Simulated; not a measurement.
# RuSi+ (doublet): PBE, r2SCAN, B97M-V, PBE0, B3LYP, wB97M-V, B2PLYP, RPA-PBE over vertical gaps between states, def2-TZVPP

How well do these functionals follow the top wave-function level for RuSi+ (doublet) over vertical gaps between states?

Program: an electronic-structure code, Gaussian basis. Level of theory: def2-TZVPP, all electrons in the functionals, frozen cores in the correlation of double hybrids and RPA. These are calculated values, not measurements.

Plan: PBE, r2SCAN, B97M-V, PBE0, B3LYP, wB97M-V, B2PLYP, RPA-PBE, at charge 1, doublet; charge 1, quartet.

2 further runs of the same task are left out: 2 for a known fault of the program.

## (1) The geometry

The geometry is a PBE0/def2-TZVP stationary point (not a proven minimum). No spin-orbit coupling is included. Elements past krypton take def2 core potentials.

2 atoms, charge 1, spin multiplicity 2.

Atoms are counted from 1 here; the program's logs count them from 0.

Bond lengths: Ru1–Si2 2.054 Å.

No dispersion term is added; B97M-V, wB97M-V hold VV10 nonlocal correlation. B3LYP takes the VWN-RPA correlation.

The geometry shown and the zero of energy belong to the point charge 1, doublet. The yardstick, UCCSD(T), and other wave-function levels (R restricted, U unrestricted, valence and pair active spaces) come from earlier runs.

## (2) PBE, charge 1, doublet

Input file in.yaml:

```yaml
crystal:
  periodic: [false, false, false]
  atoms:
    - {symbol: Ru, position_ang: [0.000000, 0.000000, 0.000000]}
    - {symbol: Si, position_ang: [0.000000, 0.000000, 2.054200]}
basis:
  gaussian: {orbitals: def2-TZVPP}
total_charge: 1
magnetization: {spin_polarized: true, initial_magnetization: 1}
hamiltonian: {xc: {name: PBE}}
output: {orbitals: {seedname: orbitals}}
```

Command:

```bash
$ dft run in.yaml --threads 2 --pin off --events-out ev --progress --plain --max-ram 24576MiB --backend cuda --devices 0, --max-vram 18GiB
```

The program printed:

```text
Functional definition: PBE
  name "PBE"
  cite "Perdew, Burke & Ernzerhof, Phys. Rev. Lett. 77, 3865 (1996) doi:10.1103/PhysRevLett.77.3865"
  parent pbe
  parameter kappa = 0.804
  parameter beta = 0.06672455060314922
  exchange = pbe_x(kappa = kappa, mu = beta*pi^2/3)
  correlation = pbe_c(beta = beta)
617 factors; their error is unknown
mean field evaluation 1: about -10393.7961 eV, gradient 1.1e2 eV
mean field evaluation 2: about -9971.5562 eV, gradient 2.3e2 eV
mean field evaluation 4: about -10322.7977 eV, gradient 1.3e2 eV
mean field evaluation 8: about -10437.8177 eV, gradient 3.1e1 eV
mean field evaluation 16: about -10447.5311 eV, gradient 1.4e-5 eV
mean field evaluation 32: about -10447.5318 eV, gradient 3.2e-5 eV
mean field evaluation 64: about -10446.5937 eV, gradient 1.5e-2 eV
mean field evaluation 96: about -10447.5311 eV, gradient 6.8e-2 eV
mean field evaluation 128: about -10444.0437 eV, gradient 1.9e1 eV
mean field evaluation 160: about -10446.6900 eV, gradient 1.5e0 eV
mean field evaluation 192: about -10447.0441 eV, gradient 1.0e1 eV
mean field -10447.53180006 eV, -383.9397120609 hartree, gradient 9.6e-6 eV, S^2 0.884897; 15 other end points of the search recorded, 0 dependent functions left out
reference -10447.53183406 eV, -383.9397133103 hartree; 15, 14 occupied and 83, 84 virtual orbitals, 617 factors
Total energy: -10447.53183406 eV, -383.9397133103 hartree
```

Wall time 35 s (1 × H100 (card shared with other runs) with 2 threads of AMD EPYC 7R13, shared host); peak host memory 0.77 GiB.

From the report: ⟨S²⟩ of the determinant 0.885 (pure doublet: 0.75).

## (3) PBE, charge 1, quartet

in.yaml, as its differences from that of step 2:

```diff
@@ -8,3 +8,3 @@
 total_charge: 1
-magnetization: {spin_polarized: true, initial_magnetization: 1}
+magnetization: {spin_polarized: true, initial_magnetization: 3}
 hamiltonian: {xc: {name: PBE}}
```

Same command.

The program printed, shortened:

```text
Functional definition: PBE
  name "PBE"
  cite "Perdew, Burke & Ernzerhof, Phys. Rev. Lett. 77, 3865 (1996) doi:10.1103/PhysRevLett.77.3865"
  parent pbe
[...]
617 factors; their error is unknown
[...]
mean field -10447.29500107 eV, -383.9310098584 hartree, gradient 2.1e-5 eV, S^2 3.790403; 14 other end points of the search recorded, 0 dependent functions left out
reference -10447.29504282 eV, -383.9310113928 hartree; 16, 13 occupied and 82, 85 virtual orbitals, 617 factors
Total energy: -10447.29504282 eV, -383.9310113928 hartree
```

It took 25 s on 1 × H100 (card shared with other runs) with 2 threads of AMD EPYC 7R13, shared host; peak host memory 0.79 GiB.

From the report: ⟨S²⟩ of the determinant 3.790 (pure quartet: 3.75).

From charge 1, doublet: +0.237 eV.

## (4) r2SCAN, charge 1, doublet

Input file in.yaml:

```yaml
crystal:
  periodic: [false, false, false]
  atoms:
    - {symbol: Ru, position_ang: [0.000000, 0.000000, 0.000000]}
    - {symbol: Si, position_ang: [0.000000, 0.000000, 2.054200]}
basis:
  gaussian: {orbitals: def2-TZVPP}
total_charge: 1
magnetization: {spin_polarized: true, initial_magnetization: 1}
hamiltonian: {xc: {name: r2SCAN}}
```

Launched as before.

The program printed, shortened:

```text
Functional definition: r2SCAN
  name "r2SCAN"
  cite "Furness, Kaplan, Ning, Perdew & Sun, J. Phys. Chem. Lett. 11, 8208 (2020) doi:10.1021/acs.jpclett.0c02405"
  cite "Furness, Kaplan, Ning, Perdew & Sun, J. Phys. Chem. Lett. 11, 9248 (2020) doi:10.1021/acs.jpclett.0c03077"
  parent r2scan
[...]
617 factors; their error is unknown
[...]
mean field -10450.85459252 eV, -384.0618224314 hartree, gradient 1.1e-5 eV, S^2 1.144760; 15 other end points of the search recorded, 0 dependent functions left out
reference -10450.85460571 eV, -384.0618229160 hartree; 15, 14 occupied and 83, 84 virtual orbitals, 617 factors
Total energy: -10450.85460571 eV, -384.0618229160 hartree
```

Wall time 21 s (1 × H100 (card shared with other runs) with 2 threads of AMD EPYC 7R13, shared host); peak host memory 0.81 GiB.

From the report: ⟨S²⟩ of the determinant 1.145 (pure doublet: 0.75).

## (5) r2SCAN, charge 1, quartet

in.yaml, as its differences from that of step 4:

```diff
@@ -8,3 +8,4 @@
 total_charge: 1
-magnetization: {spin_polarized: true, initial_magnetization: 1}
+magnetization: {spin_polarized: true, initial_magnetization: 3}
 hamiltonian: {xc: {name: r2SCAN}}
+output: {forces: true}
```

The command is unchanged.

The program printed, shortened:

```text
Functional definition: r2SCAN
  name "r2SCAN"
  cite "Furness, Kaplan, Ning, Perdew & Sun, J. Phys. Chem. Lett. 11, 8208 (2020) doi:10.1021/acs.jpclett.0c02405"
  cite "Furness, Kaplan, Ning, Perdew & Sun, J. Phys. Chem. Lett. 11, 9248 (2020) doi:10.1021/acs.jpclett.0c03077"
  parent r2scan
[...]
617 factors; their error is unknown
[...]
mean field -10450.78533014 eV, -384.0592770860 hartree, gradient 1.6e-5 eV, S^2 3.834539; 9 other end points of the search recorded, 0 dependent functions left out
[...]
reference -10450.78534679 eV, -384.0592776977 hartree; 16, 13 occupied and 82, 85 virtual orbitals, 617 factors
Total energy: -10450.78534679 eV, -384.0592776977 hartree
Atom 0 at     0.000000     0.000000     0.000000 Å, force    -0.000000    -0.000000    -1.789738 eV/Å
Atom 1 at     0.000000     0.000000     2.054200 Å, force     0.000000     0.000000     1.789738 eV/Å
Dipole moment:    -0.000000     0.000000     0.129359 e Å
```

Run time: 17 s. Hardware: 1 × H100 (card shared with other runs) with 2 threads of AMD EPYC 7R13, shared host; peak host memory 0.8 GiB.

From the report: ⟨S²⟩ of the determinant 3.835 (pure quartet: 3.75).

From charge 1, doublet: +0.069 eV.

## (6) B97M-V, charge 1, doublet

in.yaml, as its differences from that of step 5:

```diff
@@ -8,4 +8,3 @@
 total_charge: 1
-magnetization: {spin_polarized: true, initial_magnetization: 3}
-hamiltonian: {xc: {name: r2SCAN}}
-output: {forces: true}
+magnetization: {spin_polarized: true, initial_magnetization: 1}
+hamiltonian: {xc: {name: B97M-V}}
```

Launched as before.

The program printed, shortened:

```text
Functional definition: B97M-V
  name "B97M-V"
  cite "Mardirossian & Head-Gordon, J. Chem. Phys. 142, 074111 (2015) doi:10.1063/1.4907719"
  cite "Becke, J. Chem. Phys. 107, 8554 (1997) doi:10.1063/1.475007"
  cite "Vydrov & Van Voorhis, J. Chem. Phys. 133, 244103 (2010) doi:10.1063/1.3521275"
  # Of w^i u^j: cxij and so on, Table III.
[...]
  gx(w, u) = cx00 + cx01*u + cx02*u^2 + (cx10 + cx11*u)*w
  gss(w, u) = css00 + css02*u^2 + css10*w + (css32*w^3 + css42*w^4)*u^2
  gos(w, u) = cos00 + cos01*u + cos03*u^3 + cos10*w + cos32*w^3*u^2
[...]
      + integral(e_c_pw_mod_opposite_spin*gos(b97_w_opposite, b97_u_opposite)) + vv10(b, c)
617 factors; their error is unknown
[...]
mean field -10448.30202217 eV, -383.9680172013 hartree, gradient 8.1e-6 eV, S^2 0.957121; 13 other end points of the search recorded, 0 dependent functions left out
reference -10448.30206986 eV, -383.9680189540 hartree; 15, 14 occupied and 83, 84 virtual orbitals, 617 factors
Total energy: -10448.30206986 eV, -383.9680189540 hartree
```

Run time: 31 s. Hardware: 1 × H100 (card shared with other runs) with 2 threads of AMD EPYC 7R13, shared host; peak host memory 0.87 GiB.

From the report: ⟨S²⟩ of the determinant 0.957 (pure doublet: 0.75).

## (7) B97M-V, charge 1, quartet

in.yaml, as its differences from that of step 6:

```diff
@@ -8,3 +8,3 @@
 total_charge: 1
-magnetization: {spin_polarized: true, initial_magnetization: 1}
+magnetization: {spin_polarized: true, initial_magnetization: 3}
 hamiltonian: {xc: {name: B97M-V}}
```

The command is unchanged.

The program printed, shortened:

```text
Functional definition: B97M-V
  name "B97M-V"
  cite "Mardirossian & Head-Gordon, J. Chem. Phys. 142, 074111 (2015) doi:10.1063/1.4907719"
  cite "Becke, J. Chem. Phys. 107, 8554 (1997) doi:10.1063/1.475007"
  cite "Vydrov & Van Voorhis, J. Chem. Phys. 133, 244103 (2010) doi:10.1063/1.3521275"
  # Of w^i u^j: cxij and so on, Table III.
[...]
  gx(w, u) = cx00 + cx01*u + cx02*u^2 + (cx10 + cx11*u)*w
  gss(w, u) = css00 + css02*u^2 + css10*w + (css32*w^3 + css42*w^4)*u^2
  gos(w, u) = cos00 + cos01*u + cos03*u^3 + cos10*w + cos32*w^3*u^2
[...]
      + integral(e_c_pw_mod_opposite_spin*gos(b97_w_opposite, b97_u_opposite)) + vv10(b, c)
617 factors; their error is unknown
[...]
mean field -10448.04932637 eV, -383.9587308019 hartree, gradient 3.3e-6 eV, S^2 3.835455; 7 other end points of the search recorded, 0 dependent functions left out
reference -10448.04938518 eV, -383.9587329631 hartree; 16, 13 occupied and 82, 85 virtual orbitals, 617 factors
Total energy: -10448.04938518 eV, -383.9587329631 hartree
```

Run time: 19 s. Hardware: 1 × H100 (card shared with other runs) with 2 threads of AMD EPYC 7R13, shared host; peak host memory 0.87 GiB.

From the report: ⟨S²⟩ of the determinant 3.835 (pure quartet: 3.75).

From charge 1, doublet: +0.253 eV.

## (8) PBE0, charge 1, doublet

in.yaml, as its differences from that of step 7:

```diff
@@ -8,3 +8,4 @@
 total_charge: 1
-magnetization: {spin_polarized: true, initial_magnetization: 3}
-hamiltonian: {xc: {name: B97M-V}}
+magnetization: {spin_polarized: true, initial_magnetization: 1}
+hamiltonian: {xc: {name: PBE0}}
+output: {orbitals: {seedname: orbitals}}
```

The command is unchanged.

The program printed:

```text
Functional definition: PBE0
  name "PBE0"
  cite "Adamo & Barone, J. Chem. Phys. 110, 6158 (1999) doi:10.1063/1.478522"
  cite "Perdew, Burke & Ernzerhof, Phys. Rev. Lett. 77, 3865 (1996) doi:10.1103/PhysRevLett.77.3865"
  parent pbe
  parameter a = 0.25
  parameter kappa = 0.804
  parameter beta = 0.06672455060314922
  exchange = (1 - a)*pbe_x(kappa = kappa, mu = beta*pi^2/3) + a*exact_x
  correlation = pbe_c(beta = beta)
672 factors; their error is unknown
mean field evaluation 1: about -10400.7911 eV, gradient 9.8e1 eV
mean field evaluation 2: about -10008.4525 eV, gradient 2.1e2 eV
mean field evaluation 4: about -10372.7600 eV, gradient 1.1e2 eV
mean field evaluation 8: about -10445.9462 eV, gradient 1.8e0 eV
mean field evaluation 16: about -10446.0647 eV, gradient 4.4e-2 eV
mean field evaluation 32: about -10446.8853 eV, gradient 1.7e-5 eV
mean field -10446.88532931 eV, -383.9159546988 hartree, gradient 8.9e-6 eV, S^2 0.972772; 5 other end points of the search recorded, 0 dependent functions left out
reference -10446.88535371 eV, -383.9159555955 hartree; 15, 14 occupied and 83, 84 virtual orbitals, 672 factors
Total energy: -10446.88535371 eV, -383.9159555955 hartree
```

Wall time 12 s (1 × H100 (card shared with other runs) with 2 threads of AMD EPYC 7R13, shared host); peak host memory 0.79 GiB.

From the report: ⟨S²⟩ of the determinant 0.973 (pure doublet: 0.75).

## (9) PBE0, charge 1, quartet

in.yaml, as its differences from that of step 8:

```diff
@@ -8,4 +8,4 @@
 total_charge: 1
-magnetization: {spin_polarized: true, initial_magnetization: 1}
+magnetization: {spin_polarized: true, initial_magnetization: 3}
 hamiltonian: {xc: {name: PBE0}}
-output: {orbitals: {seedname: orbitals}}
+output: {forces: true, orbitals: {seedname: orbitals}}
```

Same command.

The program printed, shortened:

```text
Functional definition: PBE0
  name "PBE0"
  cite "Adamo & Barone, J. Chem. Phys. 110, 6158 (1999) doi:10.1063/1.478522"
  cite "Perdew, Burke & Ernzerhof, Phys. Rev. Lett. 77, 3865 (1996) doi:10.1103/PhysRevLett.77.3865"
  parent pbe
[...]
672 factors; their error is unknown
[...]
mean field -10446.76848322 eV, -383.9116606842 hartree, gradient 3.4e-5 eV, S^2 3.808166; 3 other end points of the search recorded, 0 dependent functions left out
[...]
reference -10446.76851452 eV, -383.9116618347 hartree; 16, 13 occupied and 82, 85 virtual orbitals, 672 factors
Total energy: -10446.76851452 eV, -383.9116618347 hartree
Atom 0 at     0.000000     0.000000     0.000000 Å, force    -0.000000    -0.000000    -1.487804 eV/Å
Atom 1 at     0.000000     0.000000     2.054200 Å, force     0.000000     0.000000     1.487804 eV/Å
Dipole moment:    -0.000000     0.000000     0.167030 e Å
```

Run time: 11 s. Hardware: 1 × H100 (card shared with other runs) with 2 threads of AMD EPYC 7R13, shared host; peak host memory 0.79 GiB.

From the report: ⟨S²⟩ of the determinant 3.808 (pure quartet: 3.75).

From charge 1, doublet: +0.117 eV.

## (10) B3LYP, charge 1, doublet

Input file in.yaml:

```yaml
crystal:
  periodic: [false, false, false]
  atoms:
    - {symbol: Ru, position_ang: [0.000000, 0.000000, 0.000000]}
    - {symbol: Si, position_ang: [0.000000, 0.000000, 2.054200]}
basis:
  gaussian: {orbitals: def2-TZVPP}
total_charge: 1
magnetization: {spin_polarized: true, initial_magnetization: 1}
hamiltonian: {xc: {name: B3LYP}}
```

The command is unchanged.

The program printed, shortened:

```text
Functional definition: B3LYP
  name "B3LYP"
  cite "Stephens, Devlin, Chabalowski & Frisch, J. Phys. Chem. 98, 11623 (1994) doi:10.1021/j100096a001"
  cite "Becke, Phys. Rev. A 38, 3098 (1988) doi:10.1103/PhysRevA.38.3098"
  cite "Lee, Yang & Parr, Phys. Rev. B 37, 785 (1988) doi:10.1103/PhysRevB.37.785"
  cite "Vosko, Wilk & Nusair, Can. J. Phys. 58, 1200 (1980) doi:10.1139/p80-159"
[...]
657 factors; their error is unknown
[...]
mean field -10452.01425107 eV, -384.1044390969 hartree, gradient 1.4e-6 eV, S^2 0.883432; 6 other end points of the search recorded, 0 dependent functions left out
reference -10452.01444145 eV, -384.1044460935 hartree; 15, 14 occupied and 83, 84 virtual orbitals, 657 factors
Total energy: -10452.01444145 eV, -384.1044460935 hartree
```

Run time: 14 s. Hardware: 1 × H100 (card shared with other runs) with 2 threads of AMD EPYC 7R13, shared host; peak host memory 0.79 GiB.

From the report: ⟨S²⟩ of the determinant 0.883 (pure doublet: 0.75).

## (11) B3LYP, charge 1, quartet

in.yaml, as its differences from that of step 10:

```diff
@@ -8,3 +8,3 @@
 total_charge: 1
-magnetization: {spin_polarized: true, initial_magnetization: 1}
+magnetization: {spin_polarized: true, initial_magnetization: 3}
 hamiltonian: {xc: {name: B3LYP}}
```

Same command.

The program printed, shortened:

```text
Functional definition: B3LYP
  name "B3LYP"
  cite "Stephens, Devlin, Chabalowski & Frisch, J. Phys. Chem. 98, 11623 (1994) doi:10.1021/j100096a001"
  cite "Becke, Phys. Rev. A 38, 3098 (1988) doi:10.1103/PhysRevA.38.3098"
  cite "Lee, Yang & Parr, Phys. Rev. B 37, 785 (1988) doi:10.1103/PhysRevB.37.785"
  cite "Vosko, Wilk & Nusair, Can. J. Phys. 58, 1200 (1980) doi:10.1139/p80-159"
[...]
657 factors; their error is unknown
[...]
mean field -10451.79143468 eV, -384.0962507459 hartree, gradient 3.4e-5 eV, S^2 3.794958; 3 other end points of the search recorded, 0 dependent functions left out
reference -10451.79163006 eV, -384.0962579261 hartree; 16, 13 occupied and 82, 85 virtual orbitals, 657 factors
Total energy: -10451.79163006 eV, -384.0962579261 hartree
```

It took 9 s on 1 × H100 (card shared with other runs) with 2 threads of AMD EPYC 7R13, shared host; peak host memory 0.79 GiB.

From the report: ⟨S²⟩ of the determinant 3.795 (pure quartet: 3.75).

From charge 1, doublet: +0.223 eV.

## (12) wB97M-V, charge 1, doublet

in.yaml, as its differences from that of step 11:

```diff
@@ -8,3 +8,4 @@
 total_charge: 1
-magnetization: {spin_polarized: true, initial_magnetization: 3}
-hamiltonian: {xc: {name: B3LYP}}
+magnetization: {spin_polarized: true, initial_magnetization: 1}
+hamiltonian: {xc: {name: wB97M-V}}
+output: {orbitals: {seedname: orbitals}}
```

The command is unchanged.

The program printed, shortened:

```text
Functional definition: wB97M-V
  name "wB97M-V"
  cite "Mardirossian & Head-Gordon, J. Chem. Phys. 144, 214110 (2016) doi:10.1063/1.4952647"
  cite "Becke, J. Chem. Phys. 107, 8554 (1997) doi:10.1063/1.475007"
  cite "Vydrov & Van Voorhis, J. Chem. Phys. 133, 244103 (2010) doi:10.1063/1.3521275"
  # Of w^i u^j: cxij and so on, Table III.
[...]
  gx(w, u) = 1 - cx + cx01*u + cx10*w
  gss(w, u) = css00 + css04*u^4 + css10*w + css20*w^2 + css43*w^4*u^3
  gos(w, u) = cos00 + cos10*w + (cos20 + cos21*u)*w^2 + (cos60 + cos61*u)*w^6
[...]
      + integral(e_c_pw_mod_opposite_spin*gos(b97_w_opposite, b97_u_opposite)) + vv10(b, c)
648 factors; their error is unknown
113 factors; integrals over basis functions are off by at most 1.3e-4 eV
[...]
mean field -10447.70447645 eV, -383.9460578012 hartree, gradient 2.0e-5 eV, S^2 0.863368; 4 other end points of the search recorded, 0 dependent functions left out
reference -10447.70451424 eV, -383.9460591899 hartree; 15, 14 occupied and 83, 84 virtual orbitals, 648 factors
Total energy: -10447.70451424 eV, -383.9460591899 hartree
```

It took 18 s on 1 × H100 (card shared with other runs) with 2 threads of AMD EPYC 7R13, shared host; peak host memory 0.91 GiB.

From the report: ⟨S²⟩ of the determinant 0.863 (pure doublet: 0.75).

## (13) wB97M-V, charge 1, quartet

in.yaml, as its differences from that of step 12:

```diff
@@ -8,4 +8,4 @@
 total_charge: 1
-magnetization: {spin_polarized: true, initial_magnetization: 1}
+magnetization: {spin_polarized: true, initial_magnetization: 3}
 hamiltonian: {xc: {name: wB97M-V}}
-output: {orbitals: {seedname: orbitals}}
+output: {forces: true, orbitals: {seedname: orbitals}}
```

The command is unchanged.

The program printed, shortened:

```text
Functional definition: wB97M-V
  name "wB97M-V"
  cite "Mardirossian & Head-Gordon, J. Chem. Phys. 144, 214110 (2016) doi:10.1063/1.4952647"
  cite "Becke, J. Chem. Phys. 107, 8554 (1997) doi:10.1063/1.475007"
  cite "Vydrov & Van Voorhis, J. Chem. Phys. 133, 244103 (2010) doi:10.1063/1.3521275"
  # Of w^i u^j: cxij and so on, Table III.
[...]
  gx(w, u) = 1 - cx + cx01*u + cx10*w
  gss(w, u) = css00 + css04*u^4 + css10*w + css20*w^2 + css43*w^4*u^3
  gos(w, u) = cos00 + cos10*w + (cos20 + cos21*u)*w^2 + (cos60 + cos61*u)*w^6
[...]
      + integral(e_c_pw_mod_opposite_spin*gos(b97_w_opposite, b97_u_opposite)) + vv10(b, c)
648 factors; their error is unknown
113 factors; integrals over basis functions are off by at most 1.3e-4 eV
[...]
mean field -10447.39228483 eV, -383.9345849706 hartree, gradient 1.6e-5 eV, S^2 3.788436; 2 other end points of the search recorded, 0 dependent functions left out
[...]
reference -10447.39232710 eV, -383.9345865241 hartree; 16, 13 occupied and 82, 85 virtual orbitals, 648 factors
Total energy: -10447.39232710 eV, -383.9345865241 hartree
Atom 0 at     0.000000     0.000000     0.000000 Å, force     0.000000    -0.000000    -1.062910 eV/Å
Atom 1 at     0.000000     0.000000     2.054200 Å, force    -0.000000     0.000000     1.062910 eV/Å
Dipole moment:    -0.000000     0.000000     0.179211 e Å
```

Run time: 17 s. Hardware: 1 × H100 (card shared with other runs) with 2 threads of AMD EPYC 7R13, shared host; peak host memory 0.91 GiB.

From the report: ⟨S²⟩ of the determinant 3.788 (pure quartet: 3.75).

From charge 1, doublet: +0.312 eV.

## (14) B2PLYP, charge 1, doublet

Input file in.yaml:

```yaml
crystal:
  periodic: [false, false, false]
  atoms:
    - {symbol: Ru, position_ang: [0.000000, 0.000000, 0.000000]}
    - {symbol: Si, position_ang: [0.000000, 0.000000, 2.054200]}
basis:
  gaussian: {orbitals: def2-TZVPP}
total_charge: 1
magnetization: {spin_polarized: true, initial_magnetization: 1}
hamiltonian: {xc: {name: B2PLYP}}
correlation: {electrons: outside_noble_gas}
```

Same command.

The program printed, shortened:

```text
Functional definition: B2PLYP
  name "B2PLYP"
  cite "Grimme, J. Chem. Phys. 124, 034108 (2006) doi:10.1063/1.2148954"
  cite "Becke, Phys. Rev. A 38, 3098 (1988) doi:10.1103/PhysRevA.38.3098"
  cite "Lee, Yang & Parr, Phys. Rev. B 37, 785 (1988) doi:10.1103/PhysRevB.37.785"
[...]
647 factors; integrals over basis functions are off by at most 1.1e-3 eV
[...]
mean field -10439.04425329 eV, -383.6278004699 hartree, gradient 5.9e-6 eV, S^2 1.308846; 12 other end points of the search recorded, 0 dependent functions left out
9 core orbitals not correlated: weight in the atoms' cores, before any rotation towards them, 0.999 or more for the frozen orbitals, at most 0.001 for the correlated occupied ones
reference -10439.04437389 eV, -383.6278049021 hartree; 6, 5 occupied and 83, 84 virtual orbitals, 647 factors
second order -13.01950307 eV of doubles, -0.00000000 eV of singles
Total energy: -10442.55963972 eV, -383.7569885385 hartree
```

Wall time 24 s (1 × H100 (card shared with other runs) with 2 threads of AMD EPYC 7R13, shared host); peak host memory 0.79 GiB.

From the report: ⟨S²⟩ of the determinant 1.309 (pure doublet: 0.75). The determinant is far from a pure spin state, so its energy mixes those of several spin states (harmless only where they are near-degenerate, as at dissociation).

(Continued in part 2 of 2.)
